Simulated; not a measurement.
# TaN: a N vacancy

What does a N vacancy do to the electrons of TaN? The defect is relaxed in a supercell and its densities are compared with the perfect crystal's.

Computed with an electronic-structure code (DFT PBE, scalar-relativistic, plane waves, PAW, unless a step's input says otherwise).

**1. The starting structure**

It takes space group P6_3/mmc (No. 194, hexagonal). The conventional cell has a = 3.048 Å, b = 3.048 Å, c = 4.918 Å, α = 90.00°, β = 90.00°, γ = 120.00°. Ta (site symmetry -3m) is surrounded by 6 N at 2.15 Å and 2 Ta at 2.46 Å. N (site symmetry -6m2) is surrounded by 6 Ta at 2.15 Å.

Structure file:

```
CELL_PARAMETERS angstrom
-4.57200 2.63964 4.91800
4.57200 -2.63964 4.91800
4.57200 7.91894 -4.91800
ATOMIC_POSITIONS crystal
Ta 0.00000 0.00000 0.00000
Ta 0.50000 0.50000 0.00000
Ta 0.33333 0.83333 0.16667
Ta 0.83333 0.33333 0.16667
Ta 0.66667 0.66667 0.33333
Ta 0.16667 0.16667 0.33333
Ta 0.00000 0.50000 0.50000
Ta 0.50000 0.00000 0.50000
Ta 0.33333 0.33333 0.66667
Ta 0.83333 0.83333 0.66667
Ta 0.66667 0.16667 0.83333
Ta 0.16667 0.66667 0.83333
Ta 0.25000 0.25000 0.00000
Ta 0.75000 0.75000 0.00000
Ta 0.58333 0.08333 0.16667
Ta 0.08333 0.58333 0.16667
Ta 0.91667 0.91667 0.33333
Ta 0.41667 0.41667 0.33333
Ta 0.25000 0.75000 0.50000
Ta 0.75000 0.25000 0.50000
Ta 0.58333 0.58333 0.66667
Ta 0.08333 0.08333 0.66667
Ta 0.91667 0.41667 0.83333
Ta 0.41667 0.91667 0.83333
N 0.29167 0.12500 0.16667
N 0.79167 0.62500 0.16667
N 0.62500 0.95833 0.33333
N 0.12500 0.45833 0.33333
N 0.95833 0.79167 0.50000
N 0.45833 0.29167 0.50000
N 0.29167 0.62500 0.66667
N 0.79167 0.12500 0.66667
N 0.62500 0.45833 0.83333
N 0.12500 0.95833 0.83333
N 0.95833 0.29167 0.00000
N 0.45833 0.79167 0.00000
N 0.37500 0.54167 0.16667
N 0.87500 0.04167 0.16667
N 0.70833 0.37500 0.33333
N 0.20833 0.87500 0.33333
N 0.04167 0.20833 0.50000
N 0.54167 0.70833 0.50000
N 0.37500 0.04167 0.66667
N 0.87500 0.54167 0.66667
N 0.70833 0.87500 0.83333
N 0.20833 0.37500 0.83333
N 0.04167 0.70833 0.00000
N 0.54167 0.20833 0.00000
```

The runs take a perfect supercell of 48 atoms; the defect goes to fractional position (0.292, 0.125, 0.167).

**2. The perfect supercell**

input.yaml reads:

```yaml
crystal:
  lattice:
    - [-4.572, 2.639645, 4.918]
    - [4.572, -2.639645, 4.918]
    - [4.572, 7.918936, -4.918]
  atoms:
    - { symbol: Ta, position: [0.0, 0.0, 0.0] }
    - { symbol: Ta, position: [0.5, 0.5, 0.0] }
    - { symbol: Ta, position: [0.333333, 0.833333, 0.166667] }
    - { symbol: Ta, position: [0.833333, 0.333333, 0.166667] }
    - { symbol: Ta, position: [0.666667, 0.666667, 0.333333] }
    - { symbol: Ta, position: [0.166667, 0.166667, 0.333333] }
    - { symbol: Ta, position: [0.0, 0.5, 0.5] }
    - { symbol: Ta, position: [0.5, 0.0, 0.5] }
    - { symbol: Ta, position: [0.333333, 0.333333, 0.666667] }
    - { symbol: Ta, position: [0.833333, 0.833333, 0.666667] }
    - { symbol: Ta, position: [0.666667, 0.166667, 0.833333] }
    - { symbol: Ta, position: [0.166667, 0.666667, 0.833333] }
    - { symbol: Ta, position: [0.25, 0.25, 0.0] }
    - { symbol: Ta, position: [0.75, 0.75, 0.0] }
    - { symbol: Ta, position: [0.583333, 0.083333, 0.166667] }
    - { symbol: Ta, position: [0.083333, 0.583333, 0.166667] }
    - { symbol: Ta, position: [0.916667, 0.916667, 0.333333] }
    - { symbol: Ta, position: [0.416667, 0.416667, 0.333333] }
    - { symbol: Ta, position: [0.25, 0.75, 0.5] }
    - { symbol: Ta, position: [0.75, 0.25, 0.5] }
    - { symbol: Ta, position: [0.583333, 0.583333, 0.666667] }
    - { symbol: Ta, position: [0.083333, 0.083333, 0.666667] }
    - { symbol: Ta, position: [0.916667, 0.416667, 0.833333] }
    - { symbol: Ta, position: [0.416667, 0.916667, 0.833333] }
    - { symbol: "N", position: [0.291666, 0.125, 0.166667] }
    - { symbol: "N", position: [0.791666, 0.625, 0.166667] }
    - { symbol: "N", position: [0.625, 0.958334, 0.333333] }
    - { symbol: "N", position: [0.125, 0.458334, 0.333333] }
    - { symbol: "N", position: [0.958333, 0.791667, 0.5] }
    - { symbol: "N", position: [0.458333, 0.291667, 0.5] }
    - { symbol: "N", position: [0.291666, 0.625, 0.666667] }
    - { symbol: "N", position: [0.791666, 0.125, 0.666667] }
    - { symbol: "N", position: [0.625, 0.458334, 0.833333] }
    - { symbol: "N", position: [0.125, 0.958334, 0.833333] }
    - { symbol: "N", position: [0.958333, 0.291667, 0.0] }
    - { symbol: "N", position: [0.458333, 0.791667, 0.0] }
    - { symbol: "N", position: [0.375, 0.541666, 0.166667] }
    - { symbol: "N", position: [0.875, 0.041666, 0.166667] }
    - { symbol: "N", position: [0.708334, 0.375, 0.333333] }
    - { symbol: "N", position: [0.208334, 0.875, 0.333333] }
    - { symbol: "N", position: [0.041667, 0.208333, 0.5] }
    - { symbol: "N", position: [0.541667, 0.708333, 0.5] }
    - { symbol: "N", position: [0.375, 0.041666, 0.666667] }
    - { symbol: "N", position: [0.875, 0.541666, 0.666667] }
    - { symbol: "N", position: [0.708334, 0.875, 0.833333] }
    - { symbol: "N", position: [0.208334, 0.375, 0.833333] }
    - { symbol: "N", position: [0.041667, 0.708333, 0.0] }
    - { symbol: "N", position: [0.541667, 0.208333, 0.0] }
basis:
  ecutwfc: 420
  fft_grid_basis: typed
kpoints:
  mp_grid: { grid: [2, 2, 2] }
hamiltonian:
  xc: pbe
  pseudopotentials: { kind: paw }
scf:
  occupations: { method: gaussian, width: 0.05 }
output:
  forces: true
  stress: false
  eigenvalues: true
  bader: false
  write_density: true
  volumetric_format: npy
```

The run is started by

```console
> dft run input.yaml --threads 8 --pin off --max-ram 16384MiB --backend cpu --events-out ev --progress --plain --runs-dir out
```

The log of the run, cut to the lines that bear on the results:

```text
Warning: the atoms were moved onto the symmetric positions of the space group found under crystal.symmetry.tolerance 1.0e-5 (fractional; no operation is sought that the atoms, as they stand in a round, miss by more than twice it, and no atom is moved by as much as it), and the run uses [...]
Warning: RAYON_NUM_THREADS=8 ignored (pool sized by the plan → 8); use --threads N
[...]
Pseudopotentials: kind: paw
Pseudopotential: Ta, paw, valence charge 13, recommended cutoff 420 eV (normal), Ta.paw
Pseudopotential: N, paw, valence charge 5, recommended cutoff 420 eV (normal), N.paw
Functional definition: PBE
[...]
Crystal: 48 atoms, lattice volume = 474.821 Å³
Basis set: ecut = 420 eV, 9315 PW (Γ), exchange–correlation on 100×100×144 points (8 copies of the dense FFT grid, shifted against one another)
[...]
SCF iter   7: F=-247601.052308 eV  HF=-247601.052308 eV  |F-HF|=5.82e-10  |Δ(HF+E_count)|=   4.50e-8  Δρ=1.73e-6  dr2=9.06e-9  ethr=2.31e-11  ⟨swp⟩=31.4  Hψ=5954  notcnv=0
[...]
SCF converged after 7 iterations
Free energy (F): -247601.052308 eV
[...]
E sigma→0 (E₀):  -247601.017772 eV
Entropy (-TS):   -0.069073 eV (-1.439 meV/atom)
Fermi energy:    22.930701 eV
[...]
--- Forces (eV/Å), atoms counted from 1 ---
  atom   1  Ta     0.00000000    -0.00000000     0.00000000
  atom   2  Ta     0.00000000    -0.00000000     0.00000000
  atom   3  Ta    -0.00000000    -0.00000000    -0.00000000
  atom   4  Ta    -0.00000000    -0.00000000    -0.00000000
  atom   5  Ta     0.00000000     0.00000000    -0.00000000
  atom   6  Ta     0.00000000     0.00000000    -0.00000000
  atom   7  Ta     0.00000000     0.00000000     0.00000000
  atom   8  Ta    -0.00000000     0.00000000     0.00000000
[...]
--- Band table (eV; the first three rows and the last of 5) ---
[...]
```

Wall time 11 s (8 threads of Arm Neoverse N1, shared host); peak memory 2.9 GiB.

**3. Relaxing the defect cell**

Atoms within 3.2 Å of the site are nudged at random by about 0.03 Å and given small starting moments, so that symmetry and spin can break.

input.yaml reads:

```yaml
crystal:
  lattice:
    - [-4.572, 2.639645, 4.918]
    - [4.572, -2.639645, 4.918]
    - [4.572, 7.918936, -4.918]
  atoms:
    - { symbol: Ta, position: [0.0002766479, 0.0025147056, -0.0042029715], spin: 0.5 }
    - { symbol: Ta, position: [0.5, 0.5, 0.0] }
    - { symbol: Ta, position: [0.3336401478, 0.8343251492, 0.1619848623], spin: 0.5 }
    - { symbol: Ta, position: [0.833333, 0.333333, 0.166667] }
    - { symbol: Ta, position: [0.666667, 0.666667, 0.333333] }
    - { symbol: Ta, position: [0.1586506156, 0.1626944221, 0.3324578367], spin: 0.5 }
    - { symbol: Ta, position: [0.0, 0.5, 0.5] }
    - { symbol: Ta, position: [0.5, 0.0, 0.5] }
    - { symbol: Ta, position: [0.333333, 0.333333, 0.666667] }
    - { symbol: Ta, position: [0.833333, 0.833333, 0.666667] }
    - { symbol: Ta, position: [0.666667, 0.166667, 0.833333] }
    - { symbol: Ta, position: [0.166667, 0.666667, 0.833333] }
    - { symbol: Ta, position: [0.2581536928, 0.2523777016, 0.0092866354], spin: 0.5 }
    - { symbol: Ta, position: [0.75, 0.75, 0.0] }
    - { symbol: Ta, position: [0.5794843483, 0.0857649857, 0.162711346], spin: 0.5 }
    - { symbol: Ta, position: [0.083333, 0.583333, 0.166667] }
    - { symbol: Ta, position: [0.916667, 0.916667, 0.333333] }
    - { symbol: Ta, position: [0.4195016133, 0.4112467739, 0.3330294671], spin: 0.5 }
    - { symbol: Ta, position: [0.25, 0.75, 0.5] }
    - { symbol: Ta, position: [0.75, 0.25, 0.5] }
    - { symbol: Ta, position: [0.583333, 0.583333, 0.666667] }
    - { symbol: Ta, position: [0.083333, 0.083333, 0.666667] }
    - { symbol: Ta, position: [0.916667, 0.416667, 0.833333] }
    - { symbol: Ta, position: [0.416667, 0.916667, 0.833333] }
    - { symbol: "N", position: [0.791666, 0.625, 0.166667] }
    - { symbol: "N", position: [0.6201844975, 0.9532213926, 0.3294602672] }
    - { symbol: "N", position: [0.1191387442, 0.4628786802, 0.3352979719] }
    - { symbol: "N", position: [0.958333, 0.791667, 0.5] }
    - { symbol: "N", position: [0.4577089523, 0.3006624336, 0.5063929782] }
    - { symbol: "N", position: [0.291666, 0.625, 0.666667] }
    - { symbol: "N", position: [0.791666, 0.125, 0.666667] }
    - { symbol: "N", position: [0.625, 0.458334, 0.833333] }
    - { symbol: "N", position: [0.1195358656, 0.9672557918, 0.8315926439] }
    - { symbol: "N", position: [0.9670403903, 0.292507854, 0.0025582911] }
    - { symbol: "N", position: [0.4575917074, 0.7901996415, -0.0022147326] }
    - { symbol: "N", position: [0.3811717219, 0.5416442631, 0.1686735453] }
    - { symbol: "N", position: [0.8749385553, 0.0313260439, 0.1627391052] }
    - { symbol: "N", position: [0.7126160972, 0.3788522323, 0.3371542616] }
    - { symbol: "N", position: [0.2117600589, 0.8757401505, 0.3321015869] }
    - { symbol: "N", position: [0.041667, 0.208333, 0.5] }
    - { symbol: "N", position: [0.541667, 0.708333, 0.5] }
    - { symbol: "N", position: [0.375, 0.041666, 0.666667] }
    - { symbol: "N", position: [0.875, 0.541666, 0.666667] }
    - { symbol: "N", position: [0.708334, 0.875, 0.833333] }
    - { symbol: "N", position: [0.208334, 0.375, 0.833333] }
    - { symbol: "N", position: [0.0447216846, 0.7173983468, 0.0027221391] }
    - { symbol: "N", position: [0.5398178161, 0.2109657231, -0.0005303905] }
magnetization:
  spin_polarized: true
basis:
  ecutwfc: 420
  fft_grid_basis: typed
kpoints:
  mp_grid: { grid: [2, 2, 2] }
hamiltonian:
  xc: pbe
  pseudopotentials: { kind: paw }
scf:
  occupations: { method: gaussian, width: 0.05 }
output:
  forces: true
  stress: false
  eigenvalues: false
  bader: false
  write_density: false
  volumetric_format: npy
  populations: true
relax:
  adjacent_minimum: "off"
  max_steps: 30
  f_tol: 0.05
```

The run is started by

```console
> dft run input.yaml --threads 8 --pin off --max-ram 16384MiB --backend cpu --events-out ev --progress --plain --runs-dir out
```

The log of the run:

```text
settings of this run that can trade accuracy for cost: output.eigenvalues: false. Do not mix this run's numbers with those of runs without the same settings; the input reference describes each key
Warning: RAYON_NUM_THREADS=8 ignored (pool sized by the plan → 8); use --threads N
Engine: dft, aarch64-unknown-linux-gnu
[... 4 set-up lines as earlier in the session ...]
  parameter kappa = 0.804
  parameter beta = 0.06672455060314922
  exchange = pbe_x(kappa = kappa, mu = beta*pi^2/3)
  correlation = pbe_c(beta = beta)
Crystal: 47 atoms, lattice volume = 474.821 Å³
Basis set: ecut = 420 eV, 9315 PW (Γ), exchange–correlation on 100×100×144 points (8 copies of the dense FFT grid, shifted against one another)
Bands: 262, of which v1, the nominal top of the filled ones, is band 214 counted from 1 (213 counted from 0)
Symmetry: 1 space group operations
Space group: P1 (ITA 1), of the structure as read, at distance tolerance 7.8e-5 Å
Magnetic group: BNS 1.1 (UNI 1), of the structure as read, at distance tolerance 7.8e-5 Å
k-points: 8
Non-local potential: Ta, projectors of the file, l = 0: 3, l = 1: 2, l = 2: 2, l = 3: 1
Non-local potential: N, projectors of the file, l = 0: 2, l = 1: 2, l = 2: 1
PAW form: soft (Blöchl's): semilocal exchange-correlation on the pseudo side does not see the compensation charge
PAW one-centre angular grid: Ta, 590 points (default); XC on 64 Gauss nodes
PAW one-centre angular grid: N, 110 points (default); XC on 64 Gauss nodes
Initial density: superposition of atomic densities (chi_scale 0.1, normalization cell, long waves kept (reshape's long-wave potential 0.25 eV rms))
Starting moments: Σ|m| = 3 μB on 6 of 47 sites
Initial wavefunctions: pseudopotential atomic-orbital guess
Functional: x = pbe(κ = 0.804, μ = 0.2195149727645171), c = pbe(β = 0.06672455060314922)
SCF iter   1: F=—  HF=-247218.150940 eV  |F-HF|=—  |Δ(HF+E_count)|=         —  Δρ=3.52e-2 (↑3.42e-2 ↓3.52e-2)  dr2=3.83e1  dr2_m=8.49e-2  M=1.356 μB ∫|m|=1.540 μB  β_m=0.30  ethr=3.10e-3  ⟨swp⟩=6.0  Hψ=15682  notcnv=0  defer=206
Mixer restart at iter 1: flushing history
preconditioner: auto → Kerker (q_TF=auto, 2.680 Å⁻¹)  [metal: Δε(μ)=0.004 eV  Ē_g=10.236 eV  σ=0.050 eV  W_gap=0.04  n_scr=154 (ndim 8)  ℏωp=26.1 eV  f_vac=0.000  D(μ)=32.56/eV (n_scr^D=338)]
spin=Collinear: Kerker preconditioning applied to the charge; magnetization (m = ρ↑ − ρ↓) channel mixes plain (no charge-response kernel on spin).
SCF iter   2: F=—  HF=-247216.765252 eV  |F-HF|=—  |Δ(HF+E_count)|=    1.39e0  Δρ=2.46e-2 (↑2.36e-2 ↓2.46e-2)  dr2=2.11e1  dr2_m=5.32e-2  M=1.179 μB ∫|m|=1.370 μB  β_m=0.58  ethr=3.10e-3  ⟨swp⟩=2.0  Hψ=5017  notcnv=0  defer=554
SCF iter   3: F=—  HF=-247216.345656 eV  |F-HF|=—  |Δ(HF+E_count)|=   4.20e-1  Δρ=7.99e-3 (↑6.82e-3 ↓7.99e-3)  dr2=4.41e0  dr2_m=8.09e-3  M=0.731 μB ∫|m|=0.859 μB  β_m=0.69  ethr=3.10e-3  ⟨swp⟩=2.8  Hψ=5781  notcnv=0  defer=617
SCF iter   4: F=—  HF=-247215.487150 eV  |F-HF|=—  |Δ(HF+E_count)|=   8.59e-1  Δρ=2.92e-3 (↑2.92e-3 ↓2.61e-3)  dr2=1.40e-1  dr2_m=1.21e-3  M=0.399 μB ∫|m|=0.450 μB  β_m=0.81  ethr=1.03e-3  ⟨swp⟩=2.8  Hψ=5416  notcnv=0  defer=580
SCF iter   5: F=—  HF=-247215.832495 eV  |F-HF|=—  |Δ(HF+E_count)|=         —  Δρ=1.75e-3 (↑1.75e-3 ↓1.28e-3)  dr2=9.42e-2  dr2_m=9.30e-4  M=0.250 μB ∫|m|=0.275 μB  β_m=0.81  ethr=3.28e-5  ⟨swp⟩=2.0  Hψ=6846  notcnv=0  defer=580
SCF iter   6: F=—  HF=-247215.838699 eV  |F-HF|=—  |Δ(HF+E_count)|=   6.20e-3  Δρ=7.83e-4 (↑7.83e-4 ↓6.10e-4)  dr2=1.39e-2  dr2_m=2.88e-4  M=0.195 μB ∫|m|=0.211 μB  β_m=0.90  ethr=2.21e-5  ⟨swp⟩=2.0  Hψ=4782  notcnv=0  defer=580
SCF iter   7: F=—  HF=-247215.837606 eV  |F-HF|=—  |Δ(HF+E_count)|=   1.09e-3  Δρ=3.32e-4 (↑3.07e-4 ↓3.32e-4)  dr2=4.40e-3  dr2_m=3.83e-5  M=0.127 μB ∫|m|=0.133 μB  β_m=0.85  ethr=3.25e-6  ⟨swp⟩=2.0  Hψ=5716  notcnv=0  defer=580
[... 110 lines left out ...]
    - { symbol: Ta, position: [0.4200646109092684, 0.38442188561117646, 0.31893703490270403] }
    - { symbol: Ta, position: [0.2351934210597808, 0.7724550187301391, 0.5006844950363685] }
    - { symbol: Ta, position: [0.7324498454783552, 0.2666333295376318, 0.4942072123369005] }
    - { symbol: Ta, position: [0.596912060157102, 0.5606138954750113, 0.6670369327910419] }
    - { symbol: Ta, position: [0.0966602614062756, 0.06038382394943431, 0.6665452246501021] }
    - { symbol: Ta, position: [0.900998511948226, 0.43815483392583765, 0.8322300166029756] }
    - { symbol: Ta, position: [0.4048183805154074, 0.9389348262068207, 0.8390324426110252] }
    - { symbol: N, position: [0.7710445954494651, 0.6030249588951192, 0.16673414775754114] }
    - { symbol: N, position: [0.6342353271483595, 0.9627014113160753, 0.32783428673203463] }
    - { symbol: N, position: [0.14271621379367747, 0.47971491729627047, 0.33590141231136006] }
    - { symbol: N, position: [0.9405752182516174, 0.7747190649777509, 0.4996250119049146] }
    - { symbol: N, position: [0.4431421500924116, 0.2778181028346839, 0.5008715208488366] }
    - { symbol: N, position: [0.3074527768726659, 0.6437938143229388, 0.6662678245718745] }
    - { symbol: N, position: [0.8078054808491757, 0.14411156773649703, 0.667042509571298] }
    - { symbol: N, position: [0.6076509724674511, 0.441657499681109, 0.8338793348052502] }
    - { symbol: N, position: [0.10914310289304895, 0.9437876099785186, 0.8326593856129865] }
    - { symbol: N, position: [0.973490496489679, 0.3104884344963293, -0.002609863807904067] }
    - { symbol: N, position: [0.4733784425311145, 0.8015927365897655, 0.005594886395608303] }
    - { symbol: N, position: [0.3611461215460635, 0.5478286912838398, 0.16686933212758884] }
    - { symbol: N, position: [0.8772896934144555, 0.021470791115731025, 0.16658121802664308] }
    - { symbol: N, position: [0.7291536016205813, 0.3900113650649378, 0.33278109838771575] }
    - { symbol: N, position: [0.22719574405900128, 0.8960123888441034, 0.3382829953747424] }
    - { symbol: N, position: [0.023837037429223135, 0.18761987376487513, 0.4993710979271568] }
    - { symbol: N, position: [0.5213839113677878, 0.6867622814641783, 0.5001655580742209] }
    - { symbol: N, position: [0.3918885244008765, 0.05676695238923089, 0.669437811451884] }
    - { symbol: N, position: [0.8891038794139934, 0.5541264770617328, 0.6637772237278656] }
    - { symbol: N, position: [0.6909391960135594, 0.8547947638910591, 0.8339691793400706] }
    - { symbol: N, position: [0.18811949116124174, 0.3530430544374644, 0.8333536856280359] }
    - { symbol: N, position: [0.05515415576777066, 0.7240770651454136, -0.005241041990100448] }
    - { symbol: N, position: [0.5627651855465479, 0.22368498469532283, 0.0005661138431747731] }
--- Löwdin populations: 47 sites ---
  site symbol       q [e]    m [muB]
     0     Ta     12.3882    -0.0000
     1     Ta     12.1566     0.0000
     2     Ta     12.3179     0.0000
     3     Ta     12.2534     0.0000
     4     Ta     12.1562     0.0000
     5     Ta     12.3882     0.0000
     6     Ta     12.2435    -0.0000
     7     Ta     12.2783     0.0000
     8     Ta     12.2987     0.0000
     9     Ta     12.2996     0.0000
    10     Ta     12.2442    -0.0000
    11     Ta     12.2813     0.0000
    12     Ta     12.4238    -0.0000
    13     Ta     12.2704    -0.0000
    14     Ta     12.3831    -0.0000
    15     Ta     12.2686     0.0000
    16     Ta     12.2707     0.0000
    17     Ta     12.4237    -0.0000
    18     Ta     12.2456     0.0000
    19     Ta     12.2382    -0.0000
    20     Ta     12.2236    -0.0000
    21     Ta     12.2226     0.0000
    22     Ta     12.2453     0.0000
    23     Ta     12.2363     0.0000
    24      N      5.6819    -0.0000
    25      N      5.6915     0.0000
    26      N      5.6696    -0.0000
    27      N      5.6719    -0.0000
    28      N      5.6718    -0.0000
    29      N      5.6697     0.0000
    30      N      5.6695    -0.0000
    31      N      5.6721    -0.0000
    32      N      5.6714     0.0000
    33      N      5.6697     0.0000
    34      N      5.6912     0.0000
    35      N      5.7277     0.0000
    36      N      5.6637     0.0000
    37      N      5.6822    -0.0000
    38      N      5.6579    -0.0000
    39      N      5.6838     0.0000
    40      N      5.6780    -0.0000
    41      N      5.6724    -0.0000
    42      N      5.6723     0.0000
    43      N      5.6834     0.0000
    44      N      5.6782    -0.0000
    45      N      5.6572    -0.0000
    46      N      5.6826    -0.0000
  spilling = 0.003916 (of n_electrons = 427.000000)
settings of this run that can trade accuracy for cost: output.eigenvalues: false. Do not mix this run's numbers with those of runs without the same settings; the input reference describes each key
```

It took 8 min on 8 threads of Arm Neoverse N1, shared host; peak memory 4.9 GiB.

```tsv
step	energy from step 1 (eV)	largest force component (eV/Å)
1	0.000	2.685
2	-0.962	1.112
3	-1.564	2.527
4	-2.560	2.567
5	-3.847	2.393
6	-4.883	0.615
7	-4.963	0.382
8	-5.053	0.130
9	-5.061	0.066
10	-5.063	0.025
```

(Continued in part 2 of 4.)
